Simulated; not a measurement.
# InGa₃N₄: two normal modes frozen in, part 4 of 4

Aim: map the energy of InGa3N4 (P3m1, No. 156; 8 atoms in the cell) over two coordinates, and find its wells, ridges and stiffness.

DFT PBE, scalar-relativistic, plane waves, PAW. The steps go on from the part before.

## Step 12: Point (0.000 Å, −0.061 Å)

Contents of input.yaml:

```yaml
crystal:
  lattice:
    - [3.3033186128, 0.0, 0.0]
    - [-1.6516593064, 2.8607578355, 0.0]
    - [0.0, 0.0, 10.8305851611]
  atoms:
    - { symbol: In, position: [0.0011751907, 0.0023503814, 0.9982996134] }
    - { symbol: Ga, position: [0.6666901252, 0.3333802505, 0.2591889411] }
    - { symbol: Ga, position: [0.666593616, 0.333187232, 0.738039992] }
    - { symbol: Ga, position: [1.70536e-05, 3.41071e-05, 0.4984920327] }
    - { symbol: "N", position: [0.6560051561, 0.3120103121, 0.0795843861] }
    - { symbol: "N", position: [0.6665469956, 0.3330939912, 0.5560891286] }
    - { symbol: "N", position: [0.0007858169, 0.0015716338, 0.3166205862] }
    - { symbol: "N", position: [0.0005240747, 0.0010481494, 0.7954863199] }
basis:
  ecutwfc: 520.0
kpoints:
  mp_grid: { grid: [12, 12, 4] }
hamiltonian:
  xc: pbe
scf:
  occupations: { method: gaussian, width: 0.05 }
output:
  forces: true
  stress: true
  eigenvalues: true
```

Launch:

```sh
> dft run input.yaml --threads 2 --pin off --max-ram 4096MiB --backend cpu --events-out ev --progress --plain --runs-dir out
```

Log (excerpt; [...] marks lines left out):

```text
[...]
SCF converged after 7 iterations
Free energy (F): -18484.917173 eV
[...]
E sigma→0 (E₀):  -18484.917173 eV
Fermi energy:    9.819751 eV
[...]
--- Forces (eV/Å), atoms counted from 1 ---
  atom   1  In     0.00000000    -0.70633036    -0.06035101
  atom   2  Ga     0.00000000    -0.00998542    -0.00893964
  atom   3  Ga     0.00000000     0.02960877     0.00170011
  atom   4  Ga     0.00000000    -0.00675957     0.00202445
  atom   5  N      0.00000000     0.78868132     0.07087050
  atom   6  N      0.00000000     0.01001034    -0.00179129
  atom   7  N      0.00000000    -0.06298672    -0.00055899
  atom   8  N      0.00000000    -0.04224992    -0.00292805
[...]
--- Stress (GPa, compression-positive) ---
        1.519758       0.000000       0.000000
        0.000000      -1.297525       0.736901
        0.000000       0.736901       0.074207
  P = ⅓ Tr σ = 0.0988 GPa (0.988 kbar)
--- Band table (eV; the first three rows and the last of 164) ---
[...]
```

Run time: 50 s. Hardware: 2 threads of Arm Neoverse V1, shared host; peak memory 0.91 GiB.

Energy on the map's scale: 28 meV.

## Step 13: Changed: dr2_threshold 1.0e-09, accuracy medium, ecutwfc left out

Edit input.yaml of step 12 so:

```diff
@@ -14,4 +14,2 @@
     - { symbol: "N", position: [0.0005240747, 0.0010481494, 0.7954863199] }
-basis:
-  ecutwfc: 520.0
 kpoints:
@@ -22,5 +20,7 @@
   occupations: { method: gaussian, width: 0.05 }
+  convergence: { dr2_threshold: 1.0e-09 }
 output:
   forces: true
+  eigenvalues: true
   stress: true
-  eigenvalues: true
+accuracy: medium
```

Launch:

```sh
> dft run input.yaml --threads 2 --pin off --max-ram 4096MiB --backend cpu --events-out ev --progress --plain --runs-dir out
```

Log (excerpt; [...] marks lines left out):

```text
Warning: output.stress: scf.convergence.dr2_threshold = 1e-9 eV is looser than the 8e-10 eV advised for a printed stress (1e-10 eV for each atom of the cell: 8). What an SCF threshold leaves in a stress goes as its square root, and in the free energy as the threshold itself, and one [...]
Warning: RAYON_NUM_THREADS=2 ignored (pool sized by the plan → 2); use --threads N
[...]
[... 3 set-up lines as earlier in the session ...]
[...]
  atom   2  Ga     0.00000000    -0.01004746    -0.00977200
  atom   3  Ga     0.00000000     0.02955989     0.00146610
  atom   4  Ga     0.00000000    -0.00674951     0.00178166
  atom   5  N      0.00000000     0.78775518     0.07101933
  atom   6  N      0.00000000     0.01001489    -0.00130964
  atom   7  N      0.00000000    -0.06294496    -0.00043296
  atom   8  N      0.00000000    -0.04212643    -0.00258531
[...]
--- Stress (GPa, compression-positive) ---
        1.538199       0.000000       0.000000
        0.000000      -1.277123       0.735382
        0.000000       0.735382       0.093118
  P = ⅓ Tr σ = 0.1181 GPa (1.181 kbar)
--- Band table (eV; the first three rows and the last of 164) ---
[...]
```

Wall time 41 s (2 threads of Arm Neoverse V1, shared host); peak memory 0.74 GiB.

| run | ending | energy change | pressure (GPa) | gap (eV) | force (eV/Å) | cycles | time |
| --- | --- | --- | --- | --- | --- | --- | --- |
| step 12 | converged | 0 | 0.1 | 0.56 | 0.79 | 7 | 50 s |
| variant | converged | +3.5 meV/atom | 0.1 | 0.56 | 0.79 | 10 | 41 s |

Changing the convergence setting, accuracy level and cutoff moves the energy by +3.5 meV/atom.

## Step 14: The run at (0.047 Å, 0.061 Å)

Contents of input.yaml:

```yaml
crystal:
  lattice:
    - [3.3033186128, 0.0, 0.0]
    - [-1.6516593064, 2.8607578355, 0.0]
    - [0.0, 0.0, 10.8305851611]
  atoms:
    - { symbol: In, position: [-0.0011751907, -0.0023503814, 1.0024962834] }
    - { symbol: Ga, position: [0.6666432081, 0.3332864162, 0.2587460875] }
    - { symbol: Ga, position: [0.6667397173, 0.3334794346, 0.7365223274] }
    - { symbol: Ga, position: [-1.70536e-05, -3.41071e-05, 0.4941524703] }
    - { symbol: "N", position: [0.6773281773, 0.3546563545, 0.081126326] }
    - { symbol: "N", position: [0.6667863378, 0.3335726755, 0.5530248976] }
    - { symbol: "N", position: [-0.0007858169, -0.0015716338, 0.3138633672] }
    - { symbol: "N", position: [-0.0005240747, -0.0010481494, 0.7967250114] }
basis:
  ecutwfc: 520.0
kpoints:
  mp_grid: { grid: [12, 12, 4] }
hamiltonian:
  xc: pbe
scf:
  occupations: { method: gaussian, width: 0.05 }
output:
  forces: true
  stress: true
  eigenvalues: true
```

Launch:

```sh
> dft run input.yaml --threads 2 --pin off --max-ram 4096MiB --backend cpu --events-out ev --progress --plain --runs-dir out
```

Log (excerpt; [...] marks lines left out):

```text
Warning: RAYON_NUM_THREADS=2 ignored (pool sized by the plan → 2); use --threads N
[...]
[... 5 set-up lines as earlier in the session ...]
[...]
Crystal: 8 atoms, lattice volume = 102.349 Å³
[...]
  atom   5  N      0.00000000    -1.04433245     0.03423158
  atom   6  N      0.00000000    -0.00939155     0.04902690
  atom   7  N      0.00000000     0.07076868     0.04642684
  atom   8  N      0.00000000     0.04298777    -0.05048879
[...]
--- Stress (GPa, compression-positive) ---
       -1.044195       0.000000       0.000000
        0.000000       2.191609      -1.040149
        0.000000      -1.040149       0.269954
  P = ⅓ Tr σ = 0.4725 GPa (4.725 kbar)
--- Band table (eV; the first three rows and the last of 164) ---
[...]
```

It took 58 s on 2 threads of Arm Neoverse V1, shared host; peak memory 0.91 GiB.

That is 64 meV from the zero.

## Step 15: Grid point (0.047 Å, −0.061 Å)

Contents of input.yaml:

```yaml
crystal:
  lattice:
    - [3.3033186128, 0.0, 0.0]
    - [-1.6516593064, 2.8607578355, 0.0]
    - [0.0, 0.0, 10.8305851611]
  atoms:
    - { symbol: In, position: [0.0011751907, 0.0023503814, 1.0024962834] }
    - { symbol: Ga, position: [0.6666901252, 0.3333802505, 0.2587460875] }
    - { symbol: Ga, position: [0.666593616, 0.333187232, 0.7365223274] }
    - { symbol: Ga, position: [1.70536e-05, 3.41071e-05, 0.4941524703] }
    - { symbol: "N", position: [0.6560051561, 0.3120103121, 0.081126326] }
    - { symbol: "N", position: [0.6665469956, 0.3330939912, 0.5530248976] }
    - { symbol: "N", position: [0.0007858169, 0.0015716338, 0.3138633672] }
    - { symbol: "N", position: [0.0005240747, 0.0010481494, 0.7967250114] }
basis:
  ecutwfc: 520.0
kpoints:
  mp_grid: { grid: [12, 12, 4] }
hamiltonian:
  xc: pbe
scf:
  occupations: { method: gaussian, width: 0.05 }
output:
  forces: true
  stress: true
  eigenvalues: true
```

Launch:

```sh
> dft run input.yaml --threads 2 --pin off --max-ram 4096MiB --backend cpu --events-out ev --progress --plain --runs-dir out
```

Log (excerpt; [...] marks lines left out):

```text
Warning: RAYON_NUM_THREADS=2 ignored (pool sized by the plan → 2); use --threads N
[...]
[... 5 set-up lines as earlier in the session ...]
[...]
Crystal: 8 atoms, lattice volume = 102.349 Å³
[...]
  atom   5  N      0.00000000     0.83441824     0.02241027
  atom   6  N      0.00000000     0.00966161     0.04896696
  atom   7  N      0.00000000    -0.06658557     0.04622924
  atom   8  N      0.00000000    -0.04077431    -0.05052434
[...]
--- Stress (GPa, compression-positive) ---
        2.077429       0.000000       0.000000
        0.000000      -0.963438       0.783332
        0.000000       0.783332       0.254460
  P = ⅓ Tr σ = 0.4562 GPa (4.562 kbar)
--- Band table (eV; the first three rows and the last of 164) ---
[...]
```

Run time: 58 s. Hardware: 2 threads of Arm Neoverse V1, shared host; peak memory 0.91 GiB.

On the map this point reads 59 meV.

## Step 16: All points together

25 points were computed. Energies in meV, from the relaxed high-symmetry cell:

| amplitude of mode 21 (529 cm⁻¹), largest displacement (Å) ↓, amplitude of mode 10 (192 cm⁻¹), largest displacement (Å) → | −0.094 | −0.047 | 0.000 | 0.047 | 0.094 |
| --- | --- | --- | --- | --- | --- |
| 0.122 | 244 | 160 | 138 | 177 | 276 |
| 0.061 | 151 | 61 | 32 | 64 | 156 |
| 0.000 | 123 | 31 | 0 | 30 | 120 |
| −0.061 | 147 | 57 | 28 | 59 | 151 |
| −0.122 | 214 | 127 | 103 | 139 | 235 |

On the same grid, pressure (GPa):

```csv
"amplitude of mode 21 (529 cm⁻¹), largest displacement (Å) ↓, amplitude of mode 10 (192 cm⁻¹), largest displacement (Å) →",−0.094,−0.047,0.000,0.047,0.094
0.122,0.26,0.29,0.49,0.87,1.42
0.061,−0.08,−0.07,0.11,0.47,1.00
0.000,−0.18,−0.18,0.00,0.35,0.88
−0.061,−0.09,−0.09,0.10,0.46,0.98
−0.122,0.15,0.17,0.37,0.74,1.28
```

## Step 17: Outcome

What follows sums up all 4 parts. Changes of volume or cell count from the first structure of part 1.

```
                                                                                    quantity                                                                                 value
                                                                                relaxed cell           a = 3.303 Å, b = 3.303 Å, c = 10.831 Å, α = 90.00°, β = 90.00°, γ = 120.00°
                                                                        space group (0.01 Å)                                                                        P3m1 (No. 156)
                                                                                      volume                                                                         12.79 Å³/atom
                                                                                lowest point                                                             (0.000 Å, 0.000 Å), 0 meV
                                                                      highest computed point                                          (0.094 Å, 0.122 Å), 276 meV above the lowest
                                                                                       modes                                                                 24 from 0 to 682 cm⁻¹
                                                                              pressure (GPa)  −0.18 at (−0.094 Å, 0.000 Å) to 1.42 at (0.094 Å, 0.122 Å); 0.00 at the lowest point
                                                                         time for all points                                                      20 min on 2 threads, shared host
step 13, run with dr2_threshold 1.0e-09, accuracy medium, ecutwfc left out (against step 12)                                                                         +3.5 meV/atom
```

**Reading.** The volume hardly moved (-0.1 %). No mode of this cell is imaginary beyond 10 cm⁻¹; other wave vectors were not probed. The lowest computed point is at (0.000 Å, 0.000 Å), which is the relaxed high-symmetry cell itself. No other kind of well shows on this grid. The highest computed point, (0.094 Å, 0.122 Å), lies 276 meV above the lowest. Round the minimum the two coordinates are nearly uncoupled.
